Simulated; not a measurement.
**ZnSe: nanowires**

The question, for ZnSe: the energy, period and gap of thin wires.

Program: an electronic-structure code. Level of theory: DFT PBEsol, scalar-relativistic, plane waves, PAW. These are calculated values, not measurements.

2 further runs of the same task are left out: 2 set aside as unsound or not needed. Runs told in other sessions of the task aren't counted.

**1. The starting structure**

The structure is cubic, space group F-43m (No. 216). Conventional cell: a = 5.633 Å, b = 5.633 Å, c = 5.633 Å, α = 90.00°, β = 90.00°, γ = 90.00°. Zn (site symmetry -43m) has 4 Se at 2.44 Å in its first shell of neighbours. Se (site symmetry -43m) has 4 Zn at 2.44 Å in its first shell of neighbours.

Structure file:

```cif
data_structure
_symmetry_space_group_name_H-M 'P 1'
_symmetry_Int_Tables_number 1
_cell_length_a 3.9833
_cell_length_b 3.9833
_cell_length_c 3.9833
_cell_angle_alpha 60.000
_cell_angle_beta 60.000
_cell_angle_gamma 60.000
_cell_volume 44.69
loop_
_atom_site_label
_atom_site_type_symbol
_atom_site_fract_x
_atom_site_fract_y
_atom_site_fract_z
_atom_site_occupancy
Zn1 Zn 0.00000 0.00000 0.00000 1
Se1 Se 0.25000 0.25000 0.25000 1
```

It is the result of an earlier relaxation at this level (volume 22.34 Å³/atom; gap on the mesh: 1.24 eV).

**2. The [111] wire, 8 host atoms a period with H caps**

The wire is cut from the relaxed crystal, periodic along c with vacuum across. Atoms and period relax; energies count from the bulk, -4353.2272 eV an atom. Each H cap counts from half an H2 molecule (-15.609 eV in a separate run).

The cell holds 4 Zn, 4 Se, 14 H: a = 14.100 Å, b = 15.800 Å, c = 9.757 Å, α = 90.00°, β = 90.00°, γ = 90.00°.

**3. The relaxation run**

Pressure and volume refer to the whole cell with its vacuum; only the period along c may change.

The input, input.yaml:

```yaml
crystal:
  lattice:
    - [14.1, 0.0, 0.0]
    - [0.0, 15.8, 0.0]
    - [0.0, 0.0, 9.7569894933]
  atoms:
    - { symbol: Zn, position: [0.5842258582, 0.5, 0.0] }
    - { symbol: Se, position: [0.5026746356, 0.3739470164, 0.4166666667] }
    - { symbol: Zn, position: [0.4211234129, 0.5, 0.3333333333] }
    - { symbol: Se, position: [0.5026746356, 0.6260529836, 0.4166666667] }
    - { symbol: Zn, position: [0.5026746356, 0.6260529836, 0.6666666667] }
    - { symbol: Se, position: [0.4211234129, 0.5, 0.0833333333] }
    - { symbol: Zn, position: [0.5026746356, 0.3739470164, 0.6666666667] }
    - { symbol: Se, position: [0.5842258582, 0.5, 0.75] }
    - { symbol: H, position: [0.6360469226, 0.5800993481, 0.0529534922] }
    - { symbol: H, position: [0.6360469226, 0.4199006519, 0.0529534922] }
    - { symbol: H, position: [0.4535282068, 0.2979818282, 0.366446258] }
    - { symbol: H, position: [0.6009674931, 0.3739470164, 0.366446258] }
    - { symbol: H, position: [0.3174812843, 0.5, 0.3862868255] }
    - { symbol: H, position: [0.4535282068, 0.7020181718, 0.366446258] }
    - { symbol: H, position: [0.6009674931, 0.6260529836, 0.366446258] }
    - { symbol: H, position: [0.3990325069, 0.6260529836, 0.7196201588] }
    - { symbol: H, position: [0.5544956999, 0.7061523317, 0.7196201588] }
    - { symbol: H, position: [0.3719769842, 0.4240348118, 0.0331129246] }
    - { symbol: H, position: [0.3719769842, 0.5759651882, 0.0331129246] }
    - { symbol: H, position: [0.3990325069, 0.3739470164, 0.7196201588] }
    - { symbol: H, position: [0.5544956999, 0.2938476683, 0.7196201588] }
    - { symbol: H, position: [0.6825187157, 0.5, 0.6997795913] }
basis:
  ecutwfc: 420
kpoints:
  mp_grid: { grid: [1, 1, 4] }
hamiltonian:
  xc: pbesol
scf:
  occupations: { method: gaussian, width: 0.05 }
output:
  forces: true
  stress: true
  eigenvalues: true
  populations: true
  write_density: true
  write_potential: true
  elf: true
  volumetric_format: npy
relax:
  adjacent_minimum: "off"
  f_tol: 0.02
  max_steps: 45
  cell: { fix: [a, b, alpha, beta, gamma], stress_tol: 0.03 }
```

Launch:

```bash
dft run input.yaml --threads 4 --pin off --max-ram 11264MiB --backend cpu --events-out ev --progress --plain --runs-dir out
```

The log of the run:

```text
Warning: RAYON_NUM_THREADS=4 ignored (pool sized by the plan → 4); use --threads N
Engine: dft, x86_64-unknown-linux-gnu
Pseudopotentials: kind: paw
Pseudopotential: Zn, paw, valence charge 12, recommended cutoff 420 eV (normal), Zn.paw
Pseudopotential: Se, paw, valence charge 16, recommended cutoff 420 eV (normal), Se.paw
Pseudopotential: H, paw, valence charge 1, recommended cutoff 420 eV (normal), H.paw
Functional definition: PBEsol
  exchange = pbesol_x
  correlation = pbesol_c
Crystal: 22 atoms, lattice volume = 2173.662 Å³
Basis set: ecut = 420 eV, 42443 PW (Γ), exchange–correlation on 192×216×144 points (8 copies of the dense FFT grid, shifted against one another)
Bands: 85, of which v1, the nominal top of the filled ones, is band 63 counted from 1 (62 counted from 0)
Symmetry: 2 space group operations
Space group: Pm (ITA 6), of the structure as read, at distance tolerance 1.3e-4 Å
k-points: 3 of 4 (time reversal used)
Non-local potential: Zn, projectors of the file, l = 0: 2, l = 1: 2, l = 2: 3, l = 3: 1
Non-local potential: Se, projectors of the file, l = 0: 2, l = 1: 2, l = 2: 3, l = 3: 1
Non-local potential: H, projectors of the file, l = 0: 2, l = 1: 1
PAW form: soft (Blöchl's): semilocal exchange-correlation on the pseudo side does not see the compensation charge
PAW frozen core: Zn, regenerated for the run's functional, and the local potential with it (the file was generated under x = pbe(κ = 0.804, μ = 0.2195149727645171), c = pbe(β = 0.06672455060314922))
PAW frozen core: Se, regenerated for the run's functional, and the local potential with it (the file was generated under x = pbe(κ = 0.804, μ = 0.2195149727645171), c = pbe(β = 0.06672455060314922))
PAW one-centre angular grid: Zn, 590 points (default); XC on 64 Gauss nodes
PAW one-centre angular grid: Se, 590 points (default); XC on 64 Gauss nodes
PAW one-centre angular grid: H, 110 points (default); XC on 64 Gauss nodes
Initial density: superposition of atomic densities (neutral atoms: chi_scale 0, normalization atom), corrected by the library's trained network
Initial wavefunctions: pseudopotential atomic-orbital guess
Functional: x = pbesol(κ = 0.804, μ = 0.12345679012345678), c = pbesol(β = 0.046)
SCF iter   1: F=—  HF=-35031.799095 eV  |F-HF|=—  |Δ(HF+E_count)|=         —  Δρ=4.08e-3  dr2=1.29e0  ethr=1.77e-3  ⟨swp⟩=11.0  Hψ=1349  notcnv=0  defer=13
preconditioner: auto → Resta (q_TF=auto, 1.697 Å⁻¹)  ε∞=1.5  [insulator: Δε(μ)=2.157 eV  Ē_g=10.437 eV  σ=0.050 eV  W_gap=1.00  n_scr=182 (ndim 8)  ℏωp=7.4 eV  f_vac=0.795  D(μ)=0.00/eV (n_scr^D=0)  ε∞_Penn≈1.5  vacuum switching on, ρ_ref=7.9e-3 e/Å³]
SCF iter   2: F=—  HF=-35031.336631 eV  |F-HF|=—  |Δ(HF+E_count)|=   4.62e-1  Δρ=1.72e-3  dr2=1.01e-1  ethr=1.02e-3  ⟨swp⟩=3.0  Hψ=402  notcnv=0  defer=42
SCF iter   3: F=—  HF=-35031.335288 eV  |F-HF|=—  |Δ(HF+E_count)|=   1.34e-3  Δρ=8.75e-4  dr2=1.79e-2  ethr=8.01e-5  ⟨swp⟩=2.3  Hψ=436  notcnv=0  defer=42
SCF iter   4: F=—  HF=-35031.338738 eV  |F-HF|=—  |Δ(HF+E_count)|=   3.45e-3  Δρ=6.34e-4  dr2=6.84e-3  ethr=1.42e-5  ⟨swp⟩=2.0  Hψ=354  notcnv=0  defer=42
SCF iter   5: F=—  HF=-35031.338335 eV  |F-HF|=—  |Δ(HF+E_count)|=   4.03e-4  Δρ=1.23e-4  dr2=5.59e-4  ethr=5.43e-6  ⟨swp⟩=2.0  Hψ=411  notcnv=0  defer=42
SCF iter   6: F=—  HF=-35031.338546 eV  |F-HF|=—  |Δ(HF+E_count)|=   2.10e-4  Δρ=3.88e-5  dr2=3.47e-5  ethr=4.44e-7  ⟨swp⟩=2.0  Hψ=333  notcnv=0  defer=42
SCF iter   7: F=—  HF=-35031.338746 eV  |F-HF|=—  |Δ(HF+E_count)|=   2.00e-4  Δρ=2.64e-5  dr2=9.65e-6  ethr=2.75e-8  ⟨swp⟩=2.0  Hψ=330  notcnv=0  defer=42
SCF iter   8: F=—  HF=-35031.338748 eV  |F-HF|=—  |Δ(HF+E_count)|=   2.34e-6  Δρ=5.80e-6  dr2=6.31e-7  ethr=7.65e-9  ⟨swp⟩=2.0  Hψ=330  notcnv=0  defer=42
SCF iter   9: F=-35031.338750 eV  HF=-35031.338750 eV  |F-HF|=1.68e-7  |Δ(HF+E_count)|=   1.79e-6  Δρ=2.09e-6  dr2=7.23e-8  ethr=7.94e-11  ⟨swp⟩=24.0  Hψ=2284  notcnv=0
SCF 1 converged in 9 iterations: F = -35031.338750 eV  dr2 = 7.23e-8
relax step   1: F+E_penalty+E_count = -35031.33874987 eV  Δ(F+E_penalty+E_count) = +0.000e0 eV  max|allowed force component| = 1.514e0 eV/Å  Δτ_max = 0.0000 Å  P = +0.292 GPa  Ω = 2173.662 Å³  fix = [a, b, alpha, beta, gamma]  reactions: a +0.299, b +0.304 GPa; beta -0.024 GPa/rad  (9 SCF iters, dr2 threshold 1.00e-7 eV, accepted)
[... from here on, the SCF cycles and remarks between the steps are left out, and one step in 5 is shown ...]
relax step   2: F+E_penalty+E_count = -35033.21899771 eV  Δ(F+E_penalty+E_count) = -1.880e0 eV  max|allowed force component| = 1.187e0 eV/Å  Δτ_max = 0.1948 Å  P = +0.016 GPa  Ω = 2168.721 Å³  energy of the carried Pulay correction = +4.623e-4 eV  fix = [a, b, alpha, beta, gamma]  reactions: a -0.030, b +0.018 GPa; beta -0.027 GPa/rad  (8 SCF iters, dr2 threshold 2.20e-6 eV, accepted)
relax step   5: F+E_penalty+E_count = -35034.38349075 eV  Δ(F+E_penalty+E_count) = -1.875e-1 eV  max|allowed force component| = 2.202e-1 eV/Å  Δτ_max = 0.1940 Å  P = -0.067 GPa  Ω = 2137.914 Å³  energy of the carried Pulay correction = +3.368e-3 eV  fix = [a, b, alpha, beta, gamma]  reactions: a -0.022, b -0.042 GPa; beta +0.007 GPa/rad  (7 SCF iters, dr2 threshold 2.20e-6 eV, accepted)
relax step  10: F+E_penalty+E_count = -35035.09255248 eV  Δ(F+E_penalty+E_count) = -1.391e-1 eV  max|allowed force component| = 5.086e-1 eV/Å  Δτ_max = 0.1948 Å  P = +0.020 GPa  Ω = 1961.391 Å³  energy of the carried Pulay correction = +2.086e-2 eV  fix = [a, b, alpha, beta, gamma]  reactions: a -0.004, b -0.004 GPa; beta +0.081 GPa/rad  (7 SCF iters, dr2 threshold 2.20e-6 eV, accepted)
relax step  15: F+E_penalty+E_count = -35035.92446721 eV  Δ(F+E_penalty+E_count) = -2.230e-1 eV  max|allowed force component| = 7.260e-1 eV/Å  Δτ_max = 0.1954 Å  P = -0.053 GPa  Ω = 1879.646 Å³  energy of the carried Pulay correction = +2.947e-2 eV  fix = [a, b, alpha, beta, gamma]  reactions: a -0.090, b -0.032 GPa; beta -0.027 GPa/rad  (7 SCF iters, dr2 threshold 2.20e-6 eV, accepted)
relax step  20: F+E_penalty+E_count = -35036.93990180 eV  Δ(F+E_penalty+E_count) = -9.401e-2 eV  max|allowed force component| = 1.423e0 eV/Å  Δτ_max = 0.1955 Å  P = +0.158 GPa  Ω = 1839.017 Å³  energy of the carried Pulay correction = +3.389e-2 eV  fix = [a, b, alpha, beta, gamma]  reactions: a +0.278, b +0.010 GPa; beta +0.193 GPa/rad  (8 SCF iters, dr2 threshold 2.20e-6 eV, accepted)
relax step  25: F+E_penalty+E_count = -35037.76811023 eV  Δ(F+E_penalty+E_count) = -7.992e-2 eV  max|allowed force component| = 2.142e-1 eV/Å  Δτ_max = 0.0975 Å  P = +0.020 GPa  Ω = 1864.625 Å³  energy of the carried Pulay correction = +3.110e-2 eV  fix = [a, b, alpha, beta, gamma]  reactions: a -0.030, b +0.004 GPa; beta +0.002 GPa/rad  (7 SCF iters, dr2 threshold 2.20e-6 eV, accepted)
relax step  30: F+E_penalty+E_count = -35037.94625887 eV  Δ(F+E_penalty+E_count) = -2.527e-2 eV  max|allowed force component| = 1.776e-1 eV/Å  Δτ_max = 0.1955 Å  P = -0.035 GPa  Ω = 1933.073 Å³  energy of the carried Pulay correction = +2.380e-2 eV  fix = [a, b, alpha, beta, gamma]  reactions: a -0.038, b -0.009 GPa; beta -0.024 GPa/rad  (10 SCF iters, dr2 threshold 1.41e-6 eV, accepted)
relax step  35: F+E_penalty+E_count = -35038.09230987 eV  Δ(F+E_penalty+E_count) = +4.690e-2 eV  max|allowed force component| = 1.254e0 eV/Å  Δτ_max = 0.1988 Å  P = -0.148 GPa  Ω = 1944.874 Å³  energy of the carried Pulay correction = +2.257e-2 eV  fix = [a, b, alpha, beta, gamma]  (8 SCF iters, dr2 threshold 2.20e-6 eV, rejected (line search))
relax step  40: F+E_penalty+E_count = -35038.27606781 eV  Δ(F+E_penalty+E_count) = -2.925e-2 eV  max|allowed force component| = 1.021e-1 eV/Å  Δτ_max = 0.1951 Å  P = -0.013 GPa  Ω = 1917.838 Å³  energy of the carried Pulay correction = +2.540e-2 eV  fix = [a, b, alpha, beta, gamma]  reactions: a +0.007, b +0.009 GPa; beta +0.015 GPa/rad  (7 SCF iters, dr2 threshold 2.20e-6 eV, accepted)
relax step  45: F+E_penalty+E_count = -35038.33495071 eV  Δ(F+E_penalty+E_count) = -8.406e-3 eV  max|allowed force component| = 3.504e-1 eV/Å  Δτ_max = 0.0965 Å  P = -0.038 GPa  Ω = 1834.098 Å³  energy of the carried Pulay correction = +3.443e-2 eV  fix = [a, b, alpha, beta, gamma]  reactions: a -0.010, b -0.039 GPa; beta +0.007 GPa/rad  (14 SCF iters, accepted)
Step failed. What follows is not a result of the run: it is the report of the last solve that finished, which converged after 14 SCF iterations.
Free energy (F): -35038.334951 eV
Harris-Foulkes:  -35038.334951 eV  (|F-HF|=7.28e-12)
Internal energy: -35038.334951 eV  (E = F + TS)
E sigma→0 (E₀):  -35038.334951 eV
Fermi energy:    -2.688090 eV
--- Per-component energies (eV) ---
  E_band       = -2860.293721
  E_kinetic    = 1175.057379
  E_local      = -55485.344098  (includes V_loc(G=0)·N_el)
  E_nonlocal   = 107.292920
  E_hartree    = 26402.178291
  E_xc         = -1070.446451
  E_vxc        = -749.966477  (∫ρ·V_xc dr)
  E_paw        = -14635.576874  (= ΣΔE_a)
  E_vpaw       = -711.676759  (= ΣTr[D̂ρ^β])
  E_aug_tail   = -0.013260  (compensation charges beyond the density's cutoff)
  E_ewald      = 8461.293920
  E_core_change = 7.223221  (= ΣΔE_core)
  E_smearing   = -0.000000  (= −TS)
  E_closure    = -0.000000  (closes the sum)
  Σ components = -35038.334951   (vs F -35038.334951, Δ=0.00e0)
--- Forces (eV/Å), atoms counted from 1 ---
  atom   1  Zn     0.06917344    -0.00000000    -0.06360057
  atom   2  Se    -0.02074795    -0.03086654    -0.02940552
  atom   3  Zn     0.02812139    -0.00000000     0.01814205
  atom   4  Se    -0.02074795     0.03086654    -0.02940552
  atom   5  Zn    -0.01300270     0.00799405     0.01270913
  atom   6  Se    -0.03097181     0.00000000    -0.02398016
  atom   7  Zn    -0.01300270    -0.00799405     0.01270913
  atom   8  Se    -0.00439857     0.00000000     0.13120140
  atom   9  H      0.02595780    -0.07483064     0.18036514
  atom  10  H      0.02595780     0.07483064     0.18036514
  atom  11  H      0.01840434     0.01954186    -0.00191341
  atom  12  H     -0.01847615    -0.07605413    -0.18612757
  atom  13  H     -0.00990143     0.00000000     0.01646040
  atom  14  H      0.01840434    -0.01954186    -0.00191341
  atom  15  H     -0.01847615     0.07605413    -0.18612757
  atom  16  H      0.03924501     0.35044885     0.14081856
  atom  17  H      0.00465642    -0.00302771    -0.00385401
  atom  18  H     -0.03239394     0.34663938    -0.12829759
  atom  19  H     -0.03239394    -0.34663938    -0.12829759
  atom  20  H      0.03924501    -0.35044885     0.14081856
  atom  21  H      0.00465642     0.00302771    -0.00385401
  atom  22  H     -0.05930846     0.00000000    -0.04681246
  max |Σ_I F_I| component: 2.07e-7 eV/Å
--- Stress (GPa, compression-positive) ---
       -0.027392       0.000000      -0.007418
        0.000000      -0.056584       0.000000
       -0.007418       0.000000      -0.083780
  P = ⅓ Tr σ = -0.0559 GPa (-0.559 kbar)
--- Band table (eV) ---
[... 3 lines left out ...]
End of that report.
Error: variable-cell relaxation did not converge after 45 steps: max|allowed force component| = 3.50e-1 eV/Å (threshold 2.0e-2), largest principal stress residual = 6.62e-2 GPa on the free part of the cell (threshold 3.0e-2). Raise `relax.max_steps` over both its present limit and 45, loosen the thresholds, or start from a cell closer to the target (`relax.cell.p_target` or `relax.cell.sigma_target`). Where this run's directory can be resumed (`checkpoint.write`), a resume goes on for up to `relax.max_steps` more
```

Run time: 8.1 min. Hardware: 4 threads of Intel Xeon 6975P-C (Granite Rapids), shared host; peak memory 2.7 GiB.

Relaxation path, one in 2:

```tsv
step	energy from step 1 (eV/cell)	largest force component (eV/Å)	pressure (GPa)	volume (Å³)
1	0.0000	1.5137	0.29	2173.66
3	-2.5537	0.6627	-0.08	2162.39
5	-3.0447	0.2202	-0.07	2137.91
7	-3.3336	0.1323	-0.06	2057.17
9	-3.6147	0.4942	-0.12	1991.12
11	-3.8545	0.9094	0.06	1959.66
13	-3.9852	1.1824	-0.04	1896.64
15	-4.5857	0.7260	-0.05	1879.65
17	-5.0343	0.2717	0.02	1852.92
19	-5.5071	0.4969	-0.02	1841.21
21	-5.7687	1.2914	-0.20	1848.83
23x	-5.9482	1.7296	0.12	1852.95
25	-6.4294	0.2142	0.02	1864.63
27	-6.5259	0.1436	-0.03	1894.39
29	-6.5822	0.1501	-0.03	1920.58
31	-6.6343	0.4593	-0.02	1943.52
33	-6.7401	0.1822	-0.01	1949.61
35x	-6.7536	1.2537	-0.15	1944.87
37	-6.8627	0.1245	-0.01	1937.46
39	-6.9081	0.2865	-0.03	1926.71
41	-6.9504	0.2562	-0.04	1905.71
43x	-6.9484	0.3794	-0.04	1868.72
45	-6.9962	0.3504	-0.04	1834.10
```

Step 1 is the start. 3 steps were tried and not accepted (23, 35, 43; marked x where the table lists them). It did not converge within 45 steps.

| input's cell | before | last step | change |
| --- | --- | --- | --- |
| a (Å) | 14.100 | 14.100 | +0.0 % |
| b (Å) | 15.800 | 15.800 | +0.0 % |
| c (Å) | 9.757 | 8.233 | -15.6 % |
| volume (Å³/atom) | 98.80 | 83.37 | -15.6 % |

The largest move, 2.79 Å, apart from the change of the cell, is shared by several atoms, H18 among them.

**4. Building the [111] wire, 12 host atoms a period with H caps**

It is made as the one before and holds 6 Zn, 6 Se, 18 H.

The cell holds 6 Zn, 6 Se, 18 H: a = 15.300 Å, b = 15.800 Å, c = 9.757 Å, α = 90.00°, β = 90.00°, γ = 90.00°.

**5. Relaxing it**

Pressure and volume refer to the whole cell with its vacuum; only the period along c may change.

The input, input.yaml:

```yaml
crystal:
  lattice:
    - [15.3, 0.0, 0.0]
    - [0.0, 15.8, 0.0]
    - [0.0, 0.0, 9.7569894933]
  atoms:
    - { symbol: Zn, position: [0.6151974327, 0.5, 0.0] }
    - { symbol: Se, position: [0.5400423844, 0.3739470164, 0.4166666667] }
    - { symbol: Se, position: [0.3897322878, 0.6260529836, 0.75] }
    - { symbol: Zn, position: [0.4648873361, 0.5, 0.3333333333] }
    - { symbol: Se, position: [0.5400423844, 0.6260529836, 0.4166666667] }
    - { symbol: Se, position: [0.3897322878, 0.3739470164, 0.75] }
    - { symbol: Zn, position: [0.3897322878, 0.3739470164, 0.0] }
    - { symbol: Zn, position: [0.5400423844, 0.6260529836, 0.6666666667] }
    - { symbol: Se, position: [0.4648873361, 0.5, 0.0833333333] }
    - { symbol: Zn, position: [0.3897322878, 0.6260529836, 0.0] }
    - { symbol: Zn, position: [0.5400423844, 0.3739470164, 0.6666666667] }
    - { symbol: Se, position: [0.6151974327, 0.5, 0.75] }
    - { symbol: H, position: [0.6629540998, 0.5800993481, 0.0529534922] }
    - { symbol: H, position: [0.6629540998, 0.4199006519, 0.0529534922] }
    - { symbol: H, position: [0.4947505775, 0.2979818282, 0.366446258] }
    - { symbol: H, position: [0.6306259982, 0.3739470164, 0.366446258] }
    - { symbol: H, position: [0.3444404809, 0.5500877953, 0.6997795913] }
    - { symbol: H, position: [0.3444404809, 0.7020181718, 0.6997795913] }
    - { symbol: H, position: [0.3693740018, 0.5, 0.3862868255] }
    - { symbol: H, position: [0.4947505775, 0.7020181718, 0.366446258] }
    - { symbol: H, position: [0.6306259982, 0.6260529836, 0.366446258] }
    - { symbol: H, position: [0.3444404809, 0.4499122047, 0.6997795913] }
    - { symbol: H, position: [0.3444404809, 0.2979818282, 0.6997795913] }
    - { symbol: H, position: [0.2942189535, 0.3739470164, 0.0529534922] }
    - { symbol: H, position: [0.4374889549, 0.2938476683, 0.0529534922] }
    - { symbol: H, position: [0.5877990515, 0.7061523317, 0.7196201588] }
    - { symbol: H, position: [0.2942189535, 0.6260529836, 0.0529534922] }
    - { symbol: H, position: [0.4374889549, 0.7061523317, 0.0529534922] }
    - { symbol: H, position: [0.5877990515, 0.2938476683, 0.7196201588] }
    - { symbol: H, position: [0.7057810465, 0.5, 0.6997795913] }
basis:
  ecutwfc: 420
kpoints:
  mp_grid: { grid: [1, 1, 4] }
hamiltonian:
  xc: pbesol
scf:
  occupations: { method: gaussian, width: 0.05 }
output:
  forces: true
  stress: true
  eigenvalues: true
  populations: true
  write_density: true
  write_potential: true
  elf: true
  volumetric_format: npy
relax:
  adjacent_minimum: "off"
  f_tol: 0.02
  max_steps: 45
  cell: { fix: [a, b, alpha, beta, gamma], stress_tol: 0.03 }
```

Launch:

```bash
dft run input.yaml --threads 4 --pin off --max-ram 11264MiB --backend cpu --events-out ev --progress --plain --runs-dir out
```

The log of the run (excerpt; [...] marks lines left out):

```text
Warning: RAYON_NUM_THREADS=4 ignored (pool sized by the plan → 4); use --threads N
[...]
Pseudopotentials: kind: paw
Pseudopotential: Zn, paw, valence charge 12, recommended cutoff 420 eV (normal), Zn.paw
Pseudopotential: Se, paw, valence charge 16, recommended cutoff 420 eV (normal), Se.paw
Pseudopotential: H, paw, valence charge 1, recommended cutoff 420 eV (normal), H.paw
Functional definition: PBEsol
[...]
Crystal: 30 atoms, lattice volume = 2358.655 Å³
Basis set: ecut = 420 eV, 46131 PW (Γ), exchange–correlation on 216×216×144 points (8 copies of the dense FFT grid, shifted against one another)
Bands: 123, of which v1, the nominal top of the filled ones, is band 93 counted from 1 (92 counted from 0)
Symmetry: 2 space group operations
Space group: Pm (ITA 6), of the structure as read, at distance tolerance 1.3e-4 Å
k-points: 3 of 4 (time reversal used)
[...]
SCF iter   1: F=—  HF=-52502.634274 eV  |F-HF|=—  |Δ(HF+E_count)|=         —  Δρ=5.09e-3  dr2=2.44e0  ethr=1.77e-3  ⟨swp⟩=8.7  Hψ=1756  notcnv=0  defer=46
[...]
relax step   1: F+E_penalty+E_count = -52501.75469413 eV  Δ(F+E_penalty+E_count) = +0.000e0 eV  max|allowed force component| = 1.447e0 eV/Å  Δτ_max = 0.0000 Å  P = +0.423 GPa  Ω = 2358.655 Å³  fix = [a, b, alpha, beta, gamma]  reactions: a +0.435, b +0.608 GPa; beta +0.014 GPa/rad  (10 [...]
relax step   6: F+E_penalty+E_count = -52506.34781535 eV  Δ(F+E_penalty+E_count) = -1.887e-1 eV  max|allowed force component| = 2.483e-1 eV/Å  Δτ_max = 0.2000 Å  P = -0.035 GPa  Ω = 2301.149 Å³  energy of the carried Pulay correction = +6.763e-3 eV  fix = [a, b, alpha, beta, gamma]  [...]
relax step   7: F+E_penalty+E_count = -52506.54968314 eV  Δ(F+E_penalty+E_count) = -2.019e-1 eV  max|allowed force component| = 1.917e-1 eV/Å  Δτ_max = 0.1940 Å  P = -0.080 GPa  Ω = 2258.437 Å³  energy of the carried Pulay correction = +1.190e-2 eV  fix = [a, b, alpha, beta, gamma]  [...]
```

(Continued in part 2 of 2.)
